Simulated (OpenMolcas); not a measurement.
# Pa³⁺ among point charges: CASSCF and CASPT2 levels and susceptibility, part 2 of 2

How does a field of 8 point charges split the states of Pa³⁺, and what χT follows?

OpenMolcas 26.06; ANO-RCC-VTZP, DKH2, active space 2 electrons in 7 orbitals (5f), orbitals: highest spin of each parity. Surroundings: 8 point charges of -1.5 e arranged as a cube (Oh), 2.63 Å from the ion.

### Step 8. Summary of results

The summary covers parts 1 to 2.

| quantity | value |
| --- | --- |
| method | SS-CASPT2, IPEA 0.25, imaginary shift 0.1 (closed shells correlated: 6s 6p) |
| spin-free ground state | 3T1, 3-fold in its orbital part |
| first state of the same spin within the active space | 3E at 320 cm⁻¹ |
| lowest level | 3-fold T2 |
| next level | 416.5 cm⁻¹ |
| χT at 300 K | 1.33 cm³ K/mol |
| effective moment at 300 K | 3.26 μB |

Cost by method:

| method | time of its own steps | time with the reference |
| --- | --- | --- |
| A. CASSCF | 11 s | 11 s |
| B. SS-CASPT2, IPEA 0.25, imaginary shift 0.1, +6s 6p | 28 s | 39 s |

Times are of one thread on a shared host.

What this shows: The spin-free ground state (3T1) comes to 98 % from free-ion H terms and keeps the highest spin of the shell. The singlets rest on orbitals optimised for another spin in at least one step, which raises them against the optimised states. CASPT2 does not keep the components of a term degenerate, and the means are used. Reference weights range from 0.83 to 0.93, which points to intruder states or a small active space for some roots. Point charges carry no covalency, so the field is a model and not that of real ligands.

Run times: of two timed runs behind this, the shorter needed 11 s of wall time and the longer 28 s, on one thread of Intel Xeon 6975P-C (Granite Rapids). Launch command: `OMP_NUM_THREADS=1 MOLCAS_MEM=2252 MOLCAS_PROJECT=a pymolcas a.inp > a.log`. The machines were shared with other jobs.
